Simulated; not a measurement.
# AlBH₄N₂: Born-Oppenheimer dynamics

Aim: follow AlBH₄N₂ for 20 steps with a Langevin thermostat (1500 K) and see how far bonds stretch and how energy moves between motion and potential.

Method: r2SCAN/def2-SVP with D3(BJ) dispersion; program: unnamed code, Gaussian basis.

## (1) Structure used throughout

An earlier PBE0-D4 in a triple-zeta def2 set relaxation fixed the geometry.

8 atoms, charge 0, spin multiplicity 1.

Atoms are counted from 1 here; the program's logs count them from 0.

Angles: N2–B1–Al3 53.5°, N2–B1–N4 107.1°, N2–B1–H5 126.5°, Al3–B1–N4 53.5°, Al3–B1–H5 180.0°, N4–B1–H5 126.5°, B1–N2–Al3 85.8°, B1–N2–H6 125.9°, Al3–N2–H6 148.3°, B1–Al3–N2 40.6°, B1–Al3–N4 40.6°, B1–Al3–H7 180.0°, N2–Al3–N4 81.3°, N2–Al3–H7 139.4°, N4–Al3–H7 139.4°, B1–N4–Al3 85.8°, B1–N4–H8 125.9°, Al3–N4–H8 148.3°.

## (2) The run

File in.yaml:

```yaml
crystal:
  periodic: [false, false, false]
  atoms:
    - {symbol: B, position_ang: [-0.836266, 0.373386, -0.221615]}
    - {symbol: N, position_ang: [0.307571, 1.073126, 0.316229]}
    - {symbol: Al, position_ang: [1.130624, -0.509398, 0.276295]}
    - {symbol: N, position_ang: [-0.453526, -1.011467, -0.373158]}
    - {symbol: H, position_ang: [-1.901916, 0.851636, -0.491268]}
    - {symbol: H, position_ang: [0.350137, 2.048636, 0.530749]}
    - {symbol: H, position_ang: [2.530481, -1.137747, 0.630851]}
    - {symbol: H, position_ang: [-1.035006, -1.745173, -0.723882]}
basis:
  gaussian: {orbitals: def2-SVP}
hamiltonian: {xc: {name: r2SCAN}, dispersion: d3bj}
md: {timestep: 0.5 fs, n_steps: 20, ensemble: nvt_langevin, temperature: 1500, initial_velocities: maxwell_boltzmann, friction: 0.01, seed: 240}
```

Command:

```
$ dft run in.yaml --threads 2 --pin off --events-out ev --progress --plain --max-ram 4352MiB
```

The log of the run:

```text
Warning: the engine holds no damping parameters fitted to this dispersion correction and functional, so the run takes those fitted to r2scan beside the three-body term, which d3bj leaves out (hamiltonian.dispersion, under Limitations)
Functional definition: r2SCAN
  name "r2SCAN"
  cite "Furness, Kaplan, Ning, Perdew & Sun, J. Phys. Chem. Lett. 11, 8208 (2020) doi:10.1021/acs.jpclett.0c02405"
  cite "Furness, Kaplan, Ning, Perdew & Sun, J. Phys. Chem. Lett. 11, 9248 (2020) doi:10.1021/acs.jpclett.0c03077"
  parent r2scan
  parameter k0 = 0.174
  parameter k1 = 0.065
  parameter a1 = 4.9479
  exchange = r2scan_x(k0 = k0, k1 = k1, a1 = a1)
  correlation = r2scan_c
923 factors; their error is unknown
mean field evaluation 1: about -10300.2935 eV, gradient 7.8e1 eV
mean field evaluation 2: about -10233.0436 eV, gradient 1.5e2 eV
mean field evaluation 4: about -10313.2327 eV, gradient 4.0e0 eV
mean field evaluation 8: about -10313.2994 eV, gradient 3.4e-2 eV
mean field evaluation 16: about -10313.2551 eV, gradient 5.0e-5 eV
mean field -10313.25506779 eV, -379.0051331658 hartree, gradient 3.0e-6 eV, S^2 0.000000; 0 other end points of the search recorded, 0 dependent functions left out
the calculation of the forces begins
reference -10313.25507931 eV, -379.0051335894 hartree; 18, 18 occupied and 62, 62 virtual orbitals, 923 factors
md step     0: t =     0.00 fs  T =  1312.5 K  F+E_penalty+E_count = -10313.29231615 eV  E_kin = 1.357230 eV  (29 SCF iters)
these checks for a lower state are left out or cut short: starts, cluster_reference, orbital_swaps, neighbouring_geometries, increment
923 factors; their error is unknown
mean field -10313.22827319 eV, -379.0041484824 hartree, gradient 1.1e-5 eV, S^2 0.000000; 0 other end points of the search recorded, 0 dependent functions left out
the calculation of the forces begins
reference -10313.22828472 eV, -379.0041489064 hartree; 18, 18 occupied and 62, 62 virtual orbitals, 923 factors
md step     1: t =     0.50 fs  T =  1300.9 K  F+E_penalty+E_count = -10313.26555715 eV  E_kin = 1.345234 eV  (29 SCF iters)
these checks for a lower state are left out or cut short: starts, cluster_reference, orbital_swaps, neighbouring_geometries, increment
923 factors; their error is unknown
mean field evaluation 32: about -10313.1429 eV, gradient 1.2e-5 eV
mean field -10313.14288089 eV, -379.0010103734 hartree, gradient 1.2e-5 eV, S^2 0.000000; 0 other end points of the search recorded, 0 dependent functions left out
the calculation of the forces begins
reference -10313.14289244 eV, -379.0010107977 hartree; 18, 18 occupied and 62, 62 virtual orbitals, 923 factors
md step     2: t =     1.00 fs  T =  1210.1 K  F+E_penalty+E_count = -10313.18023494 eV  E_kin = 1.251322 eV  (29 SCF iters)
these checks for a lower state are left out or cut short: starts, cluster_reference, orbital_swaps, neighbouring_geometries, increment
923 factors; their error is unknown
mean field -10313.01754579 eV, -378.9964043934 hartree, gradient 1.3e-5 eV, S^2 0.000000; 0 other end points of the search recorded, 0 dependent functions left out
the calculation of the forces begins
reference -10313.01755734 eV, -378.9964048180 hartree; 18, 18 occupied and 62, 62 virtual orbitals, 923 factors
md step     3: t =     1.50 fs  T =  1084.2 K  F+E_penalty+E_count = -10313.05503940 eV  E_kin = 1.121177 eV  (29 SCF iters)
these checks for a lower state are left out or cut short: starts, cluster_reference, orbital_swaps, neighbouring_geometries, increment
923 factors; their error is unknown
mean field -10312.87616242 eV, -378.9912086504 hartree, gradient 1.4e-5 eV, S^2 0.000000; 0 other end points of the search recorded, 0 dependent functions left out
the calculation of the forces begins
reference -10312.87617398 eV, -378.9912090754 hartree; 18, 18 occupied and 62, 62 virtual orbitals, 923 factors
md step     4: t =     2.00 fs  T =   915.3 K  F+E_penalty+E_count = -10312.91387919 eV  E_kin = 0.946484 eV  (29 SCF iters)
these checks for a lower state are left out or cut short: starts, cluster_reference, orbital_swaps, neighbouring_geometries, increment
923 factors; their error is unknown
mean field -10312.74258352 eV, -378.9862997164 hartree, gradient 1.4e-5 eV, S^2 0.000000; 0 other end points of the search recorded, 0 dependent functions left out
the calculation of the forces begins
reference -10312.74259510 eV, -378.9863001418 hartree; 18, 18 occupied and 62, 62 virtual orbitals, 923 factors
md step     5: t =     2.50 fs  T =   808.3 K  F+E_penalty+E_count = -10312.78056167 eV  E_kin = 0.835840 eV  (31 SCF iters)
these checks for a lower state are left out or cut short: starts, cluster_reference, orbital_swaps, neighbouring_geometries, increment
923 factors; their error is unknown
mean field -10312.63801658 eV, -378.9824569522 hartree, gradient 1.5e-5 eV, S^2 0.000000; 0 other end points of the search recorded, 0 dependent functions left out
the calculation of the forces begins
reference -10312.63802817 eV, -378.9824573781 hartree; 18, 18 occupied and 62, 62 virtual orbitals, 923 factors
md step     6: t =     3.00 fs  T =   692.4 K  F+E_penalty+E_count = -10312.67624407 eV  E_kin = 0.715964 eV  (30 SCF iters)
these checks for a lower state are left out or cut short: starts, cluster_reference, orbital_swaps, neighbouring_geometries, increment
923 factors; their error is unknown
mean field evaluation 64: about -10312.5703 eV, gradient 1.6e-1 eV
mean field -10312.57034892 eV, -378.9799702115 hartree, gradient 1.5e-5 eV, S^2 0.000000; 0 other end points of the search recorded, 0 dependent functions left out
the calculation of the forces begins
reference -10312.57036052 eV, -378.9799706379 hartree; 18, 18 occupied and 62, 62 virtual orbitals, 923 factors
md step     7: t =     3.50 fs  T =   598.8 K  F+E_penalty+E_count = -10312.60879978 eV  E_kin = 0.619164 eV  (30 SCF iters)
these checks for a lower state are left out or cut short: starts, cluster_reference, orbital_swaps, neighbouring_geometries, increment
923 factors; their error is unknown
mean field -10312.52567916 eV, -378.9783286280 hartree, gradient 2.0e-5 eV, S^2 0.000000; 0 other end points of the search recorded, 0 dependent functions left out
the calculation of the forces begins
reference -10312.52569077 eV, -378.9783290548 hartree; 18, 18 occupied and 62, 62 virtual orbitals, 923 factors
md step     8: t =     4.00 fs  T =   644.7 K  F+E_penalty+E_count = -10312.56432546 eV  E_kin = 0.666658 eV  (29 SCF iters)
these checks for a lower state are left out or cut short: starts, cluster_reference, orbital_swaps, neighbouring_geometries, increment
923 factors; their error is unknown
mean field -10312.50009256 eV, -378.9773883381 hartree, gradient 1.5e-5 eV, S^2 0.000000; 0 other end points of the search recorded, 0 dependent functions left out
the calculation of the forces begins
reference -10312.50010419 eV, -378.9773887652 hartree; 18, 18 occupied and 62, 62 virtual orbitals, 923 factors
md step     9: t =     4.50 fs  T =   670.9 K  F+E_penalty+E_count = -10312.53886541 eV  E_kin = 0.693729 eV  (30 SCF iters)
these checks for a lower state are left out or cut short: starts, cluster_reference, orbital_swaps, neighbouring_geometries, increment
923 factors; their error is unknown
mean field -10312.49033544 eV, -378.9770297705 hartree, gradient 1.6e-5 eV, S^2 0.000000; 0 other end points of the search recorded, 0 dependent functions left out
the calculation of the forces begins
reference -10312.49034707 eV, -378.9770301979 hartree; 18, 18 occupied and 62, 62 virtual orbitals, 923 factors
md step    10: t =     5.00 fs  T =   731.6 K  F+E_penalty+E_count = -10312.52913521 eV  E_kin = 0.756519 eV  (29 SCF iters)
these checks for a lower state are left out or cut short: starts, cluster_reference, orbital_swaps, neighbouring_geometries, increment
923 factors; their error is unknown
mean field evaluation 96: about -10312.4873 eV, gradient 1.7e-5 eV
mean field -10312.48730591 eV, -378.9769184371 hartree, gradient 1.7e-5 eV, S^2 0.000000; 0 other end points of the search recorded, 0 dependent functions left out
the calculation of the forces begins
reference -10312.48731754 eV, -378.9769188647 hartree; 18, 18 occupied and 62, 62 virtual orbitals, 923 factors
md step    11: t =     5.50 fs  T =   750.0 K  F+E_penalty+E_count = -10312.52602492 eV  E_kin = 0.775602 eV  (29 SCF iters)
these checks for a lower state are left out or cut short: starts, cluster_reference, orbital_swaps, neighbouring_geometries, increment
923 factors; their error is unknown
mean field -10312.48158207 eV, -378.9767080900 hartree, gradient 1.8e-5 eV, S^2 0.000000; 0 other end points of the search recorded, 0 dependent functions left out
the calculation of the forces begins
reference -10312.48159371 eV, -378.9767085178 hartree; 18, 18 occupied and 62, 62 virtual orbitals, 923 factors
md step    12: t =     6.00 fs  T =   787.2 K  F+E_penalty+E_count = -10312.52014931 eV  E_kin = 0.814023 eV  (30 SCF iters)
these checks for a lower state are left out or cut short: starts, cluster_reference, orbital_swaps, neighbouring_geometries, increment
923 factors; their error is unknown
mean field -10312.47144546 eV, -378.9763355765 hartree, gradient 1.9e-5 eV, S^2 0.000000; 0 other end points of the search recorded, 0 dependent functions left out
the calculation of the forces begins
reference -10312.47145710 eV, -378.9763360042 hartree; 18, 18 occupied and 62, 62 virtual orbitals, 923 factors
md step    13: t =     6.50 fs  T =   851.2 K  F+E_penalty+E_count = -10312.50981475 eV  E_kin = 0.880188 eV  (29 SCF iters)
these checks for a lower state are left out or cut short: starts, cluster_reference, orbital_swaps, neighbouring_geometries, increment
923 factors; their error is unknown
mean field -10312.47461111 eV, -378.9764519119 hartree, gradient 1.9e-5 eV, S^2 0.000000; 0 other end points of the search recorded, 0 dependent functions left out
the calculation of the forces begins
reference -10312.47462273 eV, -378.9764523391 hartree; 18, 18 occupied and 62, 62 virtual orbitals, 923 factors
md step    14: t =     7.00 fs  T =   869.2 K  F+E_penalty+E_count = -10312.51274388 eV  E_kin = 0.898850 eV  (30 SCF iters)
these checks for a lower state are left out or cut short: starts, cluster_reference, orbital_swaps, neighbouring_geometries, increment
923 factors; their error is unknown
mean field -10312.50799354 eV, -378.9776786937 hartree, gradient 2.0e-5 eV, S^2 0.000000; 0 other end points of the search recorded, 0 dependent functions left out
the calculation of the forces begins
reference -10312.50800515 eV, -378.9776791202 hartree; 18, 18 occupied and 62, 62 virtual orbitals, 923 factors
md step    15: t =     7.50 fs  T =   816.5 K  F+E_penalty+E_count = -10312.54589270 eV  E_kin = 0.844376 eV  (29 SCF iters)
these checks for a lower state are left out or cut short: starts, cluster_reference, orbital_swaps, neighbouring_geometries, increment
923 factors; their error is unknown
mean field evaluation 128: about -10312.5731 eV, gradient 3.2e-5 eV
mean field -10312.57307580 eV, -378.9800704225 hartree, gradient 2.0e-5 eV, S^2 0.000000; 0 other end points of the search recorded, 0 dependent functions left out
the calculation of the forces begins
reference -10312.57308737 eV, -378.9800708478 hartree; 18, 18 occupied and 62, 62 virtual orbitals, 923 factors
md step    16: t =     8.00 fs  T =   982.3 K  F+E_penalty+E_count = -10312.61075925 eV  E_kin = 1.015760 eV  (29 SCF iters)
these checks for a lower state are left out or cut short: starts, cluster_reference, orbital_swaps, neighbouring_geometries, increment
923 factors; their error is unknown
mean field -10312.63944129 eV, -378.9825093093 hartree, gradient 2.1e-5 eV, S^2 0.000000; 0 other end points of the search recorded, 0 dependent functions left out
the calculation of the forces begins
reference -10312.63945282 eV, -378.9825097331 hartree; 18, 18 occupied and 62, 62 virtual orbitals, 923 factors
md step    17: t =     8.50 fs  T =  1059.9 K  F+E_penalty+E_count = -10312.67695115 eV  E_kin = 1.095991 eV  (29 SCF iters)
these checks for a lower state are left out or cut short: starts, cluster_reference, orbital_swaps, neighbouring_geometries, increment
923 factors; their error is unknown
mean field -10312.68038663 eV, -378.9840140227 hartree, gradient 2.1e-5 eV, S^2 0.000000; 0 other end points of the search recorded, 0 dependent functions left out
the calculation of the forces begins
reference -10312.68039812 eV, -378.9840144449 hartree; 18, 18 occupied and 62, 62 virtual orbitals, 923 factors
md step    18: t =     9.00 fs  T =  1054.4 K  F+E_penalty+E_count = -10312.71777614 eV  E_kin = 1.090326 eV  (29 SCF iters)
these checks for a lower state are left out or cut short: starts, cluster_reference, orbital_swaps, neighbouring_geometries, increment
923 factors; their error is unknown
mean field -10312.68729675 eV, -378.9842679652 hartree, gradient 2.1e-5 eV, S^2 0.000000; 0 other end points of the search recorded, 0 dependent functions left out
the calculation of the forces begins
reference -10312.68730820 eV, -378.9842683858 hartree; 18, 18 occupied and 62, 62 virtual orbitals, 923 factors
923 factors; their error is unknown
mean field evaluation 160: about -10312.7264 eV, gradient 6.0e-1 eV
mean field -10312.68729675 eV, -378.9842679652 hartree, gradient 2.1e-5 eV, S^2 0.000000; 1 other end points of the search recorded, 0 dependent functions left out
the calculation of the forces begins
reference -10312.68730820 eV, -378.9842683858 hartree; 18, 18 occupied and 62, 62 virtual orbitals, 923 factors
md step    19: t =     9.50 fs  T =  1181.8 K  F+E_penalty+E_count = -10312.72460899 eV  E_kin = 1.222091 eV  (28 SCF iters)
these checks for a lower state are left out or cut short: starts, cluster_reference, orbital_swaps, neighbouring_geometries, increment
923 factors; their error is unknown
mean field -10312.65032857 eV, -378.9829094095 hartree, gradient 1.9e-5 eV, S^2 0.000000; 0 other end points of the search recorded, 0 dependent functions left out
the calculation of the forces begins
reference -10312.65033998 eV, -378.9829098287 hartree; 18, 18 occupied and 62, 62 virtual orbitals, 923 factors
923 factors; their error is unknown
mean field evaluation 192: about -10312.6503 eV, gradient 3.5e-3 eV
mean field -10312.65032857 eV, -378.9829094095 hartree, gradient 2.0e-5 eV, S^2 0.000000; 1 other end points of the search recorded, 0 dependent functions left out
the calculation of the forces begins
reference -10312.65033998 eV, -378.9829098287 hartree; 18, 18 occupied and 62, 62 virtual orbitals, 923 factors
md step    20: t =    10.00 fs  T =  1141.2 K  F+E_penalty+E_count = -10312.68760018 eV  E_kin = 1.180041 eV  (28 SCF iters)
Total energy: -10312.68761159 eV, -378.9842795353 hartree
Atom 0 at    -0.821764     0.453379    -0.131756 Å, force    -0.444316    -1.321493     0.944672 eV/Å
Atom 1 at     0.345890     1.056923     0.257145 Å, force     2.645758     3.634939     1.365537 eV/Å
Atom 2 at     1.144961    -0.568413     0.254398 Å, force     1.750623     0.424363     0.626571 eV/Å
Atom 3 at    -0.419202    -0.960466    -0.375994 Å, force    -2.855076    -0.686323    -1.528839 eV/Å
Atom 4 at    -1.858359     0.993686     0.163467 Å, force    -0.608130    -0.325742    -0.773244 eV/Å
Atom 5 at     0.407061     2.011359     0.682999 Å, force    -0.100154    -1.362658    -0.603549 eV/Å
Atom 6 at     2.637093    -1.039229     0.820402 Å, force    -0.960906     0.027352    -0.397774 eV/Å
Atom 7 at    -1.104721    -1.509900    -0.891244 Å, force     0.572201    -0.390438     0.366626 eV/Å
Dipole moment:     0.164160    -0.113092     0.004310 e Å
```

It took 37 s on 2 threads of Arm Neoverse V2, shared host.

## (3) The trajectory

Step by step, with energies from the first frame:

```
time (fs)  T (K)  potential (meV)  B1–H5 (Å)
      0.0   1312              0.0      1.199
      0.5   1301             26.8      1.234
      1.0   1210            112.1      1.270
      1.5   1084            237.3      1.307
      2.0    915            378.4      1.341
      2.5    808            511.8      1.370
      3.0    692            616.1      1.393
      3.5    599            683.5      1.410
      4.0    645            728.0      1.424
      4.5    671            753.5      1.433
      5.0    732            763.2      1.434
      5.5    750            766.3      1.428
      6.0    787            772.2      1.416
      6.5    851            782.5      1.401
      7.0    869            779.6      1.379
      7.5    817            746.4      1.355
      8.0    982            681.6      1.328
      8.5   1060            615.4      1.300
      9.0   1054            574.5      1.270
      9.5   1182            567.7      1.238
     10.0   1141            604.7      1.206
```

Positions (Å) and forces (eV/Å) at 10.0 fs:

```xyz
8

B    -0.822    0.453   -0.132   -0.444   -1.321    0.945
N     0.346    1.057    0.257    2.646    3.635    1.366
Al    1.145   -0.568    0.254    1.751    0.424    0.627
N    -0.419   -0.960   -0.376   -2.855   -0.686   -1.529
H    -1.858    0.994    0.163   -0.608   -0.326   -0.773
H     0.407    2.011    0.683   -0.100   -1.363   -0.604
H     2.637   -1.039    0.820   -0.961    0.027   -0.398
H    -1.105   -1.510   -0.891    0.572   -0.390    0.367
```

## (4) Summary of results

| quantity | value |
| --- | --- |
| length | 20 steps of 0.5 fs |
| temperature, first and last frame | 1312, 1141 K |
| temperature, second half | mean 930 K, from 732 to 1182 K |
| swing of the potential | 783 meV |
| range of B1–H5 | 1.199 to 1.434 Å |

**Reading.** The temperature starts at 1312 K and ranges from 599 to 1312 K; in so small a system it swings widely. The first value differs from the one set because the log counts other degrees of freedom than the draw of velocities did. B1–H5 swings most, by 0.24 Å; no bond breaks. A run of 10 fs gives no averages.
